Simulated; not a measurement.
# HfMo2: bonding charge in real space, part 2 of 3

For HfMo2 at its listed geometry, this session asks how the density differs from that of free atoms, which states sit where, where a hole goes, how the density follows a moved atom and how the functional moves the density.

DFT PBE, scalar-relativistic, plane waves, PAW. The steps go on from the part before.

## 5. Removing 0.5 electron a cell

A uniform background keeps the cell neutral, and the atoms stay fixed.

Contents of input.yaml:

```yaml
crystal:
  lattice:
    - [0.0, 3.7775, 3.7775]
    - [3.7775, 0.0, 3.7775]
    - [3.7775, 3.7775, 0.0]
  atoms:
    - { symbol: Hf, position: [0.0, 0.0, 0.0] }
    - { symbol: Hf, position: [0.25, 0.25, 0.25] }
    - { symbol: Mo, position: [0.625, 0.625, 0.625] }
    - { symbol: Mo, position: [0.125, 0.625, 0.625] }
    - { symbol: Mo, position: [0.625, 0.625, 0.125] }
    - { symbol: Mo, position: [0.625, 0.125, 0.625] }
total_charge: 0.5
basis:
  ecutwfc: 500
  fft_grid_basis: typed
kpoints:
  mp_grid: { grid: [8, 8, 8] }
hamiltonian:
  xc: pbe
  pseudopotentials: { kind: paw }
scf:
  occupations: { method: gaussian, width: 0.05 }
output:
  forces: true
  stress: true
  eigenvalues: true
  bader: true
  write_density: true
  volumetric_format: npy
```

Started as:

```console
$ dft run input.yaml --threads 2 --pin off --max-ram 4096MiB --backend cpu --events-out ev --progress --plain --runs-dir out
```

What it wrote:

```text
Warning: RAYON_NUM_THREADS=2 ignored (pool sized by the plan → 2); use --threads N
Engine: dft, x86_64-unknown-linux-gnu
Pseudopotentials: kind: paw
Pseudopotential: Hf, paw, valence charge 26, recommended cutoff 420 eV (normal), Hf.paw
Pseudopotential: Mo, paw, valence charge 14, recommended cutoff 420 eV (normal), Mo.paw
Functional definition: PBE
  parameter kappa = 0.804
  parameter beta = 0.06672455060314922
  exchange = pbe_x(kappa = kappa, mu = beta*pi^2/3)
  correlation = pbe_c(beta = beta)
Crystal: 6 atoms, lattice volume = 107.806 Å³
Basis set: ecut = 500 eV, 2733 PW (Γ), exchange–correlation on 80×80×80 points (8 copies of the dense FFT grid, shifted against one another)
Bands: 65, of which v1, the nominal top of the filled ones, is band 54 counted from 1 (53 counted from 0)
Symmetry: 48 space group operations
Space group: Fd-3m (ITA 227), of the structure as read, at distance tolerance 4.8e-5 Å
k-points: 29 of 512
Non-local potential: Hf, projectors of the file, l = 0: 3, l = 1: 2, l = 2: 2, l = 3: 3
Non-local potential: Mo, projectors of the file, l = 0: 3, l = 1: 2, l = 2: 2, l = 3: 1
PAW form: soft (Blöchl's): semilocal exchange-correlation on the pseudo side does not see the compensation charge
PAW one-centre angular grid: Hf, 590 points (default); XC on 64 Gauss nodes
PAW one-centre angular grid: Mo, 590 points (default); XC on 64 Gauss nodes
Initial density: superposition of atomic densities (neutral atoms scaled as one to the charged cell's electrons: chi_scale 0, normalization atom), corrected by the library's trained network
Initial wavefunctions: pseudopotential atomic-orbital guess
Functional: x = pbe(κ = 0.804, μ = 0.2195149727645171), c = pbe(β = 0.06672455060314922)
SCF iter   1: F=—  HF=-51278.033362 eV  |F-HF|=—  |Δ(HF+E_count)|=         —  Δρ=2.12e-2  dr2=5.66e-1  ethr=1.77e-3  ⟨swp⟩=5.2  Hψ=5804  notcnv=0  defer=10
preconditioner: auto → Kerker (q_TF=auto, 2.727 Å⁻¹)  [metal: Δε(μ)=0.047 eV  Ē_g=9.118 eV  σ=0.050 eV  W_gap=0.49  n_scr=26 (ndim 8)  ℏωp=27.6 eV  f_vac=0.000  D(μ)=3.32/eV (n_scr^D=26)]
SCF iter   2: F=—  HF=-51277.878390 eV  |F-HF|=—  |Δ(HF+E_count)|=   1.55e-1  Δρ=1.03e-2  dr2=1.54e-1  ethr=5.27e-4  ⟨swp⟩=2.0  Hψ=3238  notcnv=0  defer=120
SCF iter   3: F=—  HF=-51277.821981 eV  |F-HF|=—  |Δ(HF+E_count)|=   5.64e-2  Δρ=3.84e-3  dr2=2.47e-2  ethr=1.43e-4  ⟨swp⟩=2.0  Hψ=3526  notcnv=0  defer=122
SCF iter   4: F=—  HF=-51277.804952 eV  |F-HF|=—  |Δ(HF+E_count)|=   1.70e-2  Δρ=1.98e-3  dr2=2.33e-3  ethr=2.30e-5  ⟨swp⟩=2.0  Hψ=3504  notcnv=0  defer=122
SCF iter   5: F=—  HF=-51277.807256 eV  |F-HF|=—  |Δ(HF+E_count)|=   2.30e-3  Δρ=3.49e-4  dr2=1.63e-4  ethr=2.17e-6  ⟨swp⟩=2.0  Hψ=3303  notcnv=0  defer=122
SCF iter   6: F=—  HF=-51277.807280 eV  |F-HF|=—  |Δ(HF+E_count)|=   2.41e-5  Δρ=1.06e-4  dr2=1.02e-5  ethr=1.52e-7  ⟨swp⟩=2.0  Hψ=3314  notcnv=0  defer=122
SCF iter   7: F=—  HF=-51277.807270 eV  |F-HF|=—  |Δ(HF+E_count)|=   1.01e-5  Δρ=2.65e-5  dr2=8.17e-7  ethr=9.53e-9  ⟨swp⟩=2.0  Hψ=3173  notcnv=0  defer=122
SCF iter   8: F=-51277.807270 eV  HF=-51277.807270 eV  |F-HF|=1.30e-8  |Δ(HF+E_count)|=   1.11e-7  Δρ=5.00e-6  dr2=3.25e-8  ethr=9.30e-11  ⟨swp⟩=9.8  Hψ=7843  notcnv=0
SCF 1 converged in 8 iterations: F = -51277.807270 eV  dr2 = 3.25e-8
SCF converged after 8 iterations
Free energy (F): -51277.807270 eV
Harris-Foulkes:  -51277.807270 eV  (|F-HF|=1.30e-8)
Internal energy: -51277.803476 eV  (E = F + TS)
E sigma→0 (E₀):  -51277.805373 eV
Entropy (-TS):   -0.003794 eV (-0.632 meV/atom)
Fermi energy:    19.923251 eV
--- Per-component energies (eV) ---
  E_band       = -165.675134
  E_kinetic    = 2596.284096
  E_local      = -13663.943176  (includes V_loc(G=0)·N_el)
  E_nonlocal   = -1917.641134
  E_hartree    = 5993.438336
  E_xc         = -1327.395472
  E_vxc        = -1439.619361  (∫ρ·V_xc dr)
  E_paw        = -26658.593627  (= ΣΔE_a)
  E_vpaw       = 2272.364736  (= ΣTr[D̂ρ^β])
  E_aug_tail   = 0.000010  (compensation charges beyond the density's cutoff)
  E_ewald      = -16299.952509
  E_smearing   = -0.003794  (= −TS)
  E_closure    = -0.000000  (closes the sum)
  E_deformation_potential = 14.006322  (in the stress; not in F)
  Σ components = -51277.807270   (vs F -51277.807270, Δ=0.00e0)
--- Forces (eV/Å), atoms counted from 1 ---
  atom   1  Hf     0.00000000    -0.00000000    -0.00000000
  atom   2  Hf     0.00000000    -0.00000000     0.00000000
  atom   3  Mo     0.00000000    -0.00000000    -0.00000000
  atom   4  Mo     0.00000000    -0.00000000     0.00000000
  atom   5  Mo     0.00000000    -0.00000000     0.00000000
  atom   6  Mo     0.00000000    -0.00000000    -0.00000000
  max |Σ_I F_I| component: 2.08e-17 eV/Å
--- Stress (GPa, compression-positive) ---
        4.908092       0.000000      -0.000000
       -0.000000       4.908092      -0.000000
        0.000000      -0.000000       4.908092
  P = ⅓ Tr σ = 4.9081 GPa (49.081 kbar)
--- Band table (eV; the first three rows and the last of 29) ---
  k-point 0: bands = ["-41.5127", "-41.4840", "-40.7044", "-40.4189", "-40.4189", "-40.4189", "-15.8880", "-15.0725", "-15.0725", "-15.0725", "-14.8066", "-14.8066", "-14.1776", "-14.1776", "-14.1776", "-14.0070", "-14.0070", "-14.0070", "-10.2320", "-10.2320", "-10.2320", "-10.0494", "-10.0494", "-10.0494", "8.4847", "8.4972", "8.4972", "8.4972", "8.5039", "8.5039", "8.5039", "8.5179", "8.5179", "8.5179", "8.5198", "8.5206", "8.5206", "8.5206", "13.2675", "14.5683", "16.1655", "16.1655", "16.1655", "17.2082", "17.2082", "17.2082", "17.6041", "17.6041", "19.7364", "19.7364", "20.5104", "20.5104", "20.5104", "21.0003", "21.0003", "21.0003", "21.5073", "21.5073", "21.8772", "21.8772", "21.8772", "23.1259", "23.6419", "23.6419", "23.6419"]
  k-point 1: bands = ["-41.5117", "-41.4847", "-40.6967", "-40.4272", "-40.4189", "-40.4189", "-15.8469", "-15.0606", "-15.0532", "-15.0532", "-14.7977", "-14.7977", "-14.2015", "-14.2015", "-14.1775", "-14.0684", "-14.0150", "-14.0150", "-10.2317", "-10.2317", "-10.2263", "-10.0573", "-10.0487", "-10.0487", "8.4854", "8.4968", "8.4968", "8.4970", "8.5041", "8.5052", "8.5052", "8.5161", "8.5161", "8.5175", "8.5193", "8.5207", "8.5212", "8.5212", "13.4517", "14.7039", "16.2191", "16.2616", "16.2616", "17.0383", "17.2629", "17.2629", "17.6745", "17.6745", "19.6842", "19.6842", "20.1365", "20.2866", "20.2866", "21.0260", "21.0579", "21.0579", "21.4999", "21.4999", "21.8459", "21.9652", "21.9652", "22.4917", "23.5984", "23.5984", "24.3257"]
  k-point 2: bands = ["-41.5090", "-41.4867", "-40.6760", "-40.4498", "-40.4189", "-40.4189", "-15.7411", "-15.0164", "-15.0085", "-15.0085", "-14.7618", "-14.7618", "-14.2781", "-14.2781", "-14.2384", "-14.1774", "-14.0281", "-14.0281", "-10.2311", "-10.2311", "-10.2181", "-10.0707", "-10.0471", "-10.0471", "8.4874", "8.4965", "8.4971", "8.4971", "8.5040", "8.5073", "8.5073", "8.5135", "8.5135", "8.5161", "8.5188", "8.5209", "8.5210", "8.5210", "13.9730", "15.0350", "16.2888", "16.5073", "16.5073", "16.7639", "17.4218", "17.4218", "17.8943", "17.8943", "19.3481", "19.5013", "19.5013", "19.8268", "19.8268", "20.8662", "21.1305", "21.1305", "21.4653", "21.4653", "21.7595", "21.7724", "22.1430", "22.1430", "23.3077", "23.3077", "24.6216"]
  k-point 28: bands = ["-41.4972", "-41.4972", "-40.5650", "-40.5650", "-40.4190", "-40.4190", "-15.2119", "-15.2119", "-14.8326", "-14.8326", "-14.6061", "-14.6061", "-14.5862", "-14.5862", "-14.3144", "-14.3144", "-14.1571", "-14.1571", "-10.2508", "-10.2508", "-10.1388", "-10.1388", "-10.0332", "-10.0332", "8.4951", "8.4951", "8.5015", "8.5015", "8.5029", "8.5029", "8.5104", "8.5104", "8.5113", "8.5113", "8.5180", "8.5180", "8.5203", "8.5203", "16.1338", "16.1338", "16.5492", "16.5492", "17.3884", "17.3884", "17.6773", "17.6773", "18.0149", "18.0149", "18.3860", "18.3860", "19.1833", "19.1833", "19.2002", "19.2002", "19.9064", "19.9064", "20.7148", "20.7148", "22.5379", "22.5379", "22.5393", "22.5393", "23.2308", "23.2308", "24.0111"]
--- Bader charges: 6 sites ---
  site symbol  charge [e]  shift [e]
     0     Hf      1.3361     0.0000
     1     Hf      1.3361     0.0000
     2     Mo     -0.5430     0.0000
     3     Mo     -0.5430     0.0000
     4     Mo     -0.5430     0.0000
     5     Mo     -0.5430     0.0000
  estimated error of the sums over rays = 3.7e-4 e
```

Run time: 26 s. Hardware: 2 threads of Intel Xeon at 2.70GHz, shared host; peak memory 0.59 GiB.

Change of density for each electron removed.

Density after less before, for each carrier, in a lattice plane of the grid's cell (edges 5.34 and 5.34 Å, at 0.625 of the third edge), which holds Mo.

Values in 10⁻³ per Å³, 12 rows by 12 columns:
```
 -8.62  -8.85  -8.62  -8.54  -8.79  -8.80  -8.35  -8.14  -8.48  -8.48  -8.19  -8.14
 -9.22  -9.56  -8.96  -8.76  -8.81  -9.19  -9.60  -8.69  -8.18  -8.58  -8.40  -8.19
-13.46 -15.87 -12.58  -8.65  -8.33  -9.76 -14.96 -15.41 -10.58  -8.30  -8.58  -8.48
-14.69 -15.33 -16.47 -11.68  -8.09  -8.90 -16.03 -14.95 -16.45 -10.58  -8.18  -8.48
-11.54 -16.13 -15.36 -14.30  -8.29  -8.20 -10.54 -15.88 -14.95 -15.41  -8.69  -8.14
 -8.53 -12.51 -16.45 -13.47  -8.28  -8.57  -8.24 -10.54 -16.03 -14.96  -9.60  -8.35
 -8.74  -9  -9.81  -9.39  -8.16  -8.39  -8.57  -8.20  -8.90  -9.76  -9.19  -8.80
 -8.55  -8.65  -8.87  -8.60  -8.11  -8.16  -8.28  -8.29  -8.09  -8.33  -8.81  -8.79
 -7.74  -7.44  -8.12  -8.73  -8.60  -9.39 -13.47 -14.30 -11.68  -8.65  -8.76  -8.54
 -7.41  -6.19  -6.65  -8.12  -8.87  -9.81 -16.45 -15.36 -16.47 -12.58  -8.96  -8.62
 -8.14  -6.69  -6.19  -7.44  -8.65  -9 -12.51 -16.13 -15.33 -15.87  -9.56  -8.85
 -8.76  -8.14  -7.41  -7.74  -8.55  -8.74  -8.53 -11.54 -14.69 -13.46  -9.22  -8.62
```
Columns run along the first of these edges and rows up along the second, over one cell in 12 and 12 even steps from the bottom left corner. Atoms in the plane (fractional): Mo at (0.62, 0.62), Mo at (0.12, 0.62), Mo at (0.62, 0.13).

> Describe the change of density.

- Outside the cores it is densest at the edge of the Hf core regions.
- There is almost no counter-flow of charge.

## 6. Moving Mo5 by 0.15 Å

The shift is (0.093, 0.110, 0.041) Å; all periodic copies of the atom move with it.

Contents of input.yaml:

```yaml
crystal:
  lattice:
    - [0.0, 3.7775, 3.7775]
    - [3.7775, 0.0, 3.7775]
    - [3.7775, 3.7775, 0.0]
  atoms:
    - { symbol: Hf, position: [0.0, 0.0, 0.0] }
    - { symbol: Hf, position: [0.25, 0.25, 0.25] }
    - { symbol: Mo, position: [0.625, 0.625, 0.625] }
    - { symbol: Mo, position: [0.125, 0.625, 0.625] }
    - { symbol: Mo, position: [0.6326696799, 0.6281116846, 0.1465366597] }
    - { symbol: Mo, position: [0.625, 0.125, 0.625] }
basis:
  ecutwfc: 500
  fft_grid_basis: typed
kpoints:
  mp_grid: { grid: [8, 8, 8] }
hamiltonian:
  xc: pbe
  pseudopotentials: { kind: paw }
scf:
  occupations: { method: gaussian, width: 0.05 }
output:
  forces: true
  stress: true
  eigenvalues: true
  bader: true
  write_density: true
  volumetric_format: npy
```

Started as:

```console
$ dft run input.yaml --threads 2 --pin off --max-ram 4096MiB --backend cpu --events-out ev --progress --plain --runs-dir out
```

What it wrote, shortened:

```text
Warning: RAYON_NUM_THREADS=2 ignored (pool sized by the plan → 2); use --threads N
[...]
Pseudopotentials: kind: paw
Pseudopotential: Hf, paw, valence charge 26, recommended cutoff 420 eV (normal), Hf.paw
Pseudopotential: Mo, paw, valence charge 14, recommended cutoff 420 eV (normal), Mo.paw
Functional definition: PBE
[...]
Crystal: 6 atoms, lattice volume = 107.806 Å³
[...]
        1.939060       0.139869      -0.044178
        0.139869       1.884421      -0.063210
       -0.044178      -0.063210       2.006721
  P = ⅓ Tr σ = 1.9434 GPa (19.434 kbar)
--- Band table (eV; the first three rows and the last of 260) ---
[...]
--- Bader charges: 6 sites ---
  site symbol  charge [e]  shift [e]
     0     Hf      1.2584     0.0000
     1     Hf      1.2584     0.0000
     2     Mo     -0.6244     0.0000
     3     Mo     -0.6306     0.0000
     4     Mo     -0.6317     0.0000
     5     Mo     -0.6302     0.0000
  estimated error of the sums over rays = 8.2e-4 e
```

Wall time 2 min (2 threads of Intel Xeon at 2.70GHz, shared host); peak memory 1.6 GiB.

Change of the density less the rigid motion of the neutral atom's own density.

About 0.23 e is rearranged in the cell. 

The force on it changes by 2.31 eV/Å along the move, against it: a stiffness of about 15 eV/Å² for this sublattice shift.

(Continued in part 3 of 3.)
